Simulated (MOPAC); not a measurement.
# C7H9N (SMILES N#CC1=CCCCC1): PM6-D3

Aim: the adiabatic ionisation energy of C7H9N at PM6-D3, from 2 runs. 

Program for the calculation: MOPAC 23.2.5.

5 further runs of the same task are left out: 5 set aside as unsound or not needed.

**Measured values to compare with.**

From CRC Handbook of Chemistry and Physics, for the gas at 298.15 K: heat of formation 24.3 kcal/mol.

How close the calculation comes is told below.

## (1) The system as given

The species is C7H9N (17 atoms), meant as a singlet with charge 0. As SMILES, `N#CC1=CCCCC1`. All atoms were displaced at random from a relaxed shape. The run starts from this shape.

Some bond lengths: N1–C2 1.154 Å, C2–C3 1.413 Å, C3–C4 1.312 Å, C4–C5 1.521 Å, C5–C6 1.513 Å, C6–C7 1.524 Å, C3–C8 1.502 Å, C7–C8 1.507 Å, C4–H9 1.077 Å, C5–H10 1.090 Å, C5–H11 1.099 Å, C6–H12 1.084 Å, C6–H13 1.099 Å, C7–H14 1.107 Å, C7–H15 1.117 Å, C8–H16 1.109 Å. Some angles: N1–C2–C3 177.9°, C2–C3–C4 119.5°, C2–C3–C8 115.7°, C4–C3–C8 124.8°, C3–C4–C5 122.4°, C4–C5–C6 111.0°, C5–C6–C7 110.7°, C6–C7–C8 110.4°, C3–C8–C7 110.7°, C3–C4–H9 122.9°.

## (2) A structure relaxation at PM6-D3

The input, calc.mop:

```
GNORM=0.02 DISP CYCLES=300 PRECISE BONDS SINGLET PM6-D3 THREADS=1 AUX(PRECISION=6)
optimise of C7H9N
N#CC1=CCCCC1
N      2.363493    -2.319896     1.935521
C      1.705681    -1.600440     1.317577
C      0.861941    -0.726286     0.596352
C      1.388701     0.126907    -0.250256
C      0.544600     1.097010    -1.062763
C     -0.857843     1.195436    -0.502756
C     -1.417304    -0.190340    -0.206608
C     -0.607780    -0.864168     0.871670
H      2.445664     0.175511    -0.450803
H      0.508818     0.756086    -2.097586
H      1.020434     2.087363    -1.058962
H     -1.496753     1.731682    -1.195103
H     -0.857403     1.767792     0.435221
H     -2.484593    -0.132375     0.080010
H     -1.365054    -0.792908    -1.145492
H     -0.889320    -1.933212     0.962198
H     -0.846255    -0.382861     1.846951
```

Command:

```sh
$ mopac calc.mop
```

calc.out:

```text
MOPAC v23.2.5
PM6-D3 CALCULATION RESULTS
[...]
 *  GNORM      - EXIT WHEN GRADIENT NORM DROPS BELOW 0.020
[...]
           Empirical Formula: C7 H9 N  =    17 atoms
      MOLECULAR POINT GROUP   :   C1
[...]
 CYCLE:     1 TIME:   0.016 TIME LEFT:  2.00D  GRAD.:   212.843 HEAT:  24.94566
[...]
 CYCLE:    39 TIME:   0.004 TIME LEFT:  2.00D  GRAD.:     0.020 HEAT:  21.19291
[...]
     SCF FIELD WAS ACHIEVED
[...]
                              SUM =         21.19291 KCAL/MOL = FINAL HEAT OF FORMATION
          TOTAL ENERGY            =      -1158.60356 EV
          ELECTRONIC ENERGY       =      -5459.52166 EV
          CORE-CORE REPULSION     =       4300.91810 EV
          COSMO AREA              =        153.86 SQUARE ANGSTROMS
          COSMO VOLUME            =        148.55 CUBIC ANGSTROMS
          GRADIENT NORM           =          0.01981          =       0.00481 PER ATOM
          IONIZATION POTENTIAL    =         10.033433 EV
          HOMO LUMO ENERGIES (EV) =        -10.033  0.066
          NO. OF FILLED LEVELS    =         21
          MOLECULAR WEIGHT        =        107.1548         POINT GROUP:  C1
[...]
              NET ATOMIC CHARGES AND DIPOLE CONTRIBUTIONS
  ATOM NO.   TYPE          CHARGE      No. of ELECS.   s-Pop       p-Pop
    1          N          -0.211246        5.2112     1.81013     3.40111
    2          C           0.060280        3.9397     1.13430     2.80542
    3          C          -0.014737        4.0147     1.07442     2.94032
    4          C          -0.104865        4.1049     1.11750     2.98736
    5          C          -0.266313        4.2663     1.08302     3.18330
    6          C          -0.247181        4.2472     1.08589     3.16129
    7          C          -0.245757        4.2458     1.08573     3.16003
    8          C          -0.255248        4.2552     1.08354     3.17171
    9          H           0.148907        0.8511     0.85109
   10          H           0.151601        0.8484     0.84840
   11          H           0.145341        0.8547     0.85466
   12          H           0.130555        0.8694     0.86945
[...]
 DIPOLE           X         Y         Z       TOTAL
 POINT-CHG.    -2.359     2.516    -2.105     4.041
 HYBRID        -0.146     0.233    -0.201     0.341
 SUM           -2.506     2.749    -2.306     4.377
[...]
 * JOB ENDED NORMALLY *
[...]
```

Run time: 0.34 s. Hardware: 1 thread of Intel Xeon Platinum 8259CL at 2.50GHz (Skylake/Cascade Lake), shared host.

Step by step:

| step | energy from the first frame kept (eV) | largest force (eV/Å) |
| --- | --- | --- |
| 0 | 0.0000 | 6.8145 |
| 2 | -0.1083 | 1.5904 |
| 4 | -0.1418 | 0.5103 |
| 6 | -0.1510 | 0.2538 |
| 8 | -0.1541 | 0.2244 |
| 10 | -0.1555 | 0.1686 |
| 12 | -0.1571 | 0.0681 |
| 14 | -0.1585 | 0.1171 |
| 16 | -0.1605 | 0.0773 |
| 18 | -0.1616 | 0.0493 |
| 20 | -0.1622 | 0.0433 |
| 22 | -0.1625 | 0.0388 |
| 24 | -0.1627 | 0.0142 |
| 26 | -0.1627 | 0.0110 |
| 28 | -0.1627 | 0.0050 |
| 30 | -0.1627 | 0.0017 |
| 32 | -0.1627 | 0.0009 |
| 34 | -0.1627 | 0.0007 |
| 36 | -0.1627 | 0.0004 |
| 38 | -0.1627 | 0.0004 |

After the run. Some bond lengths: N1–C2 1.157 Å, C2–C3 1.435 Å, C3–C4 1.344 Å, C4–C5 1.497 Å, C5–C6 1.537 Å, C6–C7 1.534 Å, C3–C8 1.506 Å, C7–C8 1.536 Å, C4–H9 1.091 Å, C5–H10 1.112 Å, C5–H11 1.109 Å, C6–H12 1.105 Å, C6–H13 1.108 Å, C7–H14 1.106 Å, C7–H15 1.108 Å, C8–H16 1.109 Å. Some angles: N1–C2–C3 179.5°, C2–C3–C4 120.8°, C2–C3–C8 115.2°, C4–C3–C8 124.0°, C3–C4–C5 122.8°, C4–C5–C6 112.7°, C5–C6–C7 110.7°, C6–C7–C8 110.8°, C3–C8–C7 111.6°, C3–C4–H9 121.8°.

## (3) The doublet cation: a geometry optimisation at PM6-D3

The input, calc.mop:

```
PM6-D3 UHF DISP CYCLES=300 CHARGE=1 GNORM=0.05 DOUBLET AUX(PRECISION=6) T=10M THREADS=1
optimise of C7H9N

N 2.388452 1 -2.355514 1 1.941343 1
C 1.715658 1 -1.630955 1 1.341222 1
C 0.871530 1 -0.737172 1 0.600543 1
C 1.397219 1 0.157236 1 -0.253917 1
C 0.557785 1 1.102264 1 -1.055900 1
C -0.882280 1 1.208316 1 -0.530696 1
C -1.445520 1 -0.180926 1 -0.205938 1
C -0.602853 1 -0.871316 1 0.876308 1
H 2.473250 1 0.229404 1 -0.421196 1
H 0.549830 1 0.754946 1 -2.112680 1
H 1.026958 1 2.107423 1 -1.072380 1
H -1.521104 1 1.717292 1 -1.275442 1
H -0.901380 1 1.840406 1 0.378677 1
H -2.496294 1 -0.101106 1 0.128728 1
H -1.457913 1 -0.803001 1 -1.122403 1
H -0.887937 1 -1.940745 1 0.951125 1
H -0.820627 1 -0.426959 1 1.871279 1
```

Command:

```sh
$ mopac calc.mop
```

calc.out:

```text
MOPAC v23.2.5
PM6-D3 CALCULATION RESULTS
[...]
 *  GNORM      - EXIT WHEN GRADIENT NORM DROPS BELOW 0.050
[...]
           Empirical Formula: C7 H9 N  =    17 atoms
      MOLECULAR POINT GROUP   :   C1
[...]
 CYCLE:     1 TIME:   0.023 TIME LEFT: 10.00M  GRAD.:   180.086 HEAT:  239.0353
[...]
 CYCLE:    74 TIME:   0.008 TIME LEFT:  9.99M  GRAD.:     0.047 HEAT:  232.3624
[...]
     SCF FIELD WAS ACHIEVED
[...]
                              SUM =        232.36242 KCAL/MOL = FINAL HEAT OF FORMATION
          TOTAL ENERGY            =      -1149.45065 EV
          ELECTRONIC ENERGY       =      -5435.66310 EV
          CORE-CORE REPULSION     =       4286.21245 EV
          COSMO AREA              =        154.39 SQUARE ANGSTROMS
          COSMO VOLUME            =        148.62 CUBIC ANGSTROMS
          GRADIENT NORM           =          0.04654          =       0.01129 PER ATOM
          IONIZATION POTENTIAL    =         15.644629 EV
          ALPHA SOMO LUMO (EV)    =        -15.645 -6.684
          BETA  SOMO LUMO (EV)    =        -16.181 -8.214
          NO. OF ALPHA ELECTRONS  =         21
          NO. OF BETA  ELECTRONS  =         20
          MOLECULAR WEIGHT        =        107.1548         POINT GROUP:  C1
[...]
              NET ATOMIC CHARGES AND DIPOLE CONTRIBUTIONS
  ATOM NO.   TYPE          CHARGE      No. of ELECS.   s-Pop       p-Pop
    1          N           0.079154        4.9208     1.80150     3.11934
    2          C          -0.125944        4.1259     1.12609     2.99986
    3          C           0.302156        3.6978     1.12565     2.57219
    4          C           0.126573        3.8734     1.17573     2.69770
    5          C          -0.361760        4.3618     1.09452     3.26724
    6          C          -0.244960        4.2450     1.08729     3.15767
    7          C          -0.242263        4.2423     1.08721     3.15505
    8          C          -0.361374        4.3614     1.09674     3.26463
    9          H           0.193862        0.8061     0.80614
   10          H           0.244607        0.7554     0.75539
   11          H           0.233968        0.7660     0.76603
   12          H           0.177088        0.8229     0.82291
[...]
 DIPOLE           X         Y         Z       TOTAL
 POINT-CHG.    -0.671     2.241    -2.292     3.275
 HYBRID         0.045     0.153    -0.192     0.249
 SUM           -0.626     2.394    -2.484     3.506
[...]
                    (S**2)  =    0.758091
[...]
 * JOB ENDED NORMALLY *
[...]
```

Run time: 0.71 s. Hardware: 1 thread of Intel Xeon Platinum 8259CL at 2.50GHz (Skylake/Cascade Lake), shared host.

Steps, from the record of the run:

| step | energy from the first frame kept (eV) | largest force (eV/Å) |
| --- | --- | --- |
| 0 | 0.0000 | 5.3743 |
| 3 | -0.2574 | 0.7495 |
| 6 | -0.2766 | 0.1179 |
| 9 | -0.2805 | 0.1276 |
| 12 | -0.2823 | 0.1178 |
| 15 | -0.2841 | 0.1000 |
| 18 | -0.2865 | 0.0738 |
| 21 | -0.2874 | 0.0186 |
| 24 | -0.2877 | 0.0192 |
| 27 | -0.2881 | 0.0295 |
| 30 | -0.2885 | 0.0177 |
| 33 | -0.2888 | 0.0106 |
| 36 | -0.2889 | 0.0210 |
| 39 | -0.2891 | 0.0099 |
| 42 | -0.2891 | 0.0128 |
| 45 | -0.2892 | 0.0083 |
| 48 | -0.2893 | 0.0054 |
| 51 | -0.2893 | 0.0046 |
| 54 | -0.2893 | 0.0037 |
| 57 | -0.2893 | 0.0061 |
| 60 | -0.2893 | 0.0090 |
| 63 | -0.2893 | 0.0036 |
| 66 | -0.2893 | 0.0074 |
| 69 | -0.2894 | 0.0025 |
| 72 | -0.2894 | 0.0019 |
| 73 | -0.2894 | 0.0011 |

After the run. Some bond lengths: N1–C2 1.157 Å, C2–C3 1.429 Å, C3–C4 1.429 Å, C4–C5 1.450 Å, C5–C6 1.533 Å, C6–C7 1.529 Å, C3–C8 1.463 Å, C7–C8 1.533 Å, C4–H9 1.105 Å, C5–H10 1.137 Å, C5–H11 1.129 Å, C6–H12 1.113 Å, C6–H13 1.112 Å, C7–H14 1.114 Å, C7–H15 1.111 Å, C8–H16 1.127 Å. Some angles: N1–C2–C3 179.5°, C2–C3–C4 118.5°, C2–C3–C8 118.9°, C4–C3–C8 122.6°, C3–C4–C5 121.6°, C4–C5–C6 115.1°, C5–C6–C7 111.3°, C6–C7–C8 111.4°, C3–C8–C7 113.8°, C3–C4–H9 119.6°.

## (4) Results

At PM6-D3:

```
                                                               quantity           value
                                 run 1, PM6-D3: total energy at the end    -42.57790 Eh
                                           run 1, PM6-D3: dipole moment          4.38 D
                                             run 1, PM6-D3: HOMO energy       -10.03 eV
                                             run 1, PM6-D3: LUMO energy         0.07 eV
                                           run 1, PM6-D3: HOMO–LUMO gap        10.10 eV
                                       run 1, PM6-D3: dispersion energy   -16.44 kJ/mol
                                       run 1, PM6-D3: heat of formation   21.2 kcal/mol
                                doublet cation: total energy at the end    -42.24153 Eh
                             doublet cation: HOMO energy (over α and β)       -15.64 eV
                             doublet cation: LUMO energy (over α and β)        -8.21 eV
                                      doublet cation: dispersion energy   -16.02 kJ/mol
                                      doublet cation: heat of formation  232.4 kcal/mol
                                                   doublet cation: ⟨S²⟩           0.758
adiabatic ionisation energy (to the doublet cation, no zero-point term)        9.157 eV
```

In words: The adiabatic ionisation energy (to the doublet cation, no zero-point term) is 9.16 eV (211 kcal/mol). The optimisation (run 1, PM6-D3) took 38 steps and changed the energy by -0.163 eV. The measured heat of formation at 298 K is 24.3 kcal/mol (CRC Handbook of Chemistry and Physics); the method is off by -3.1 kcal/mol. The optimisation (doublet cation) took 73 steps and changed the energy by -0.289 eV.
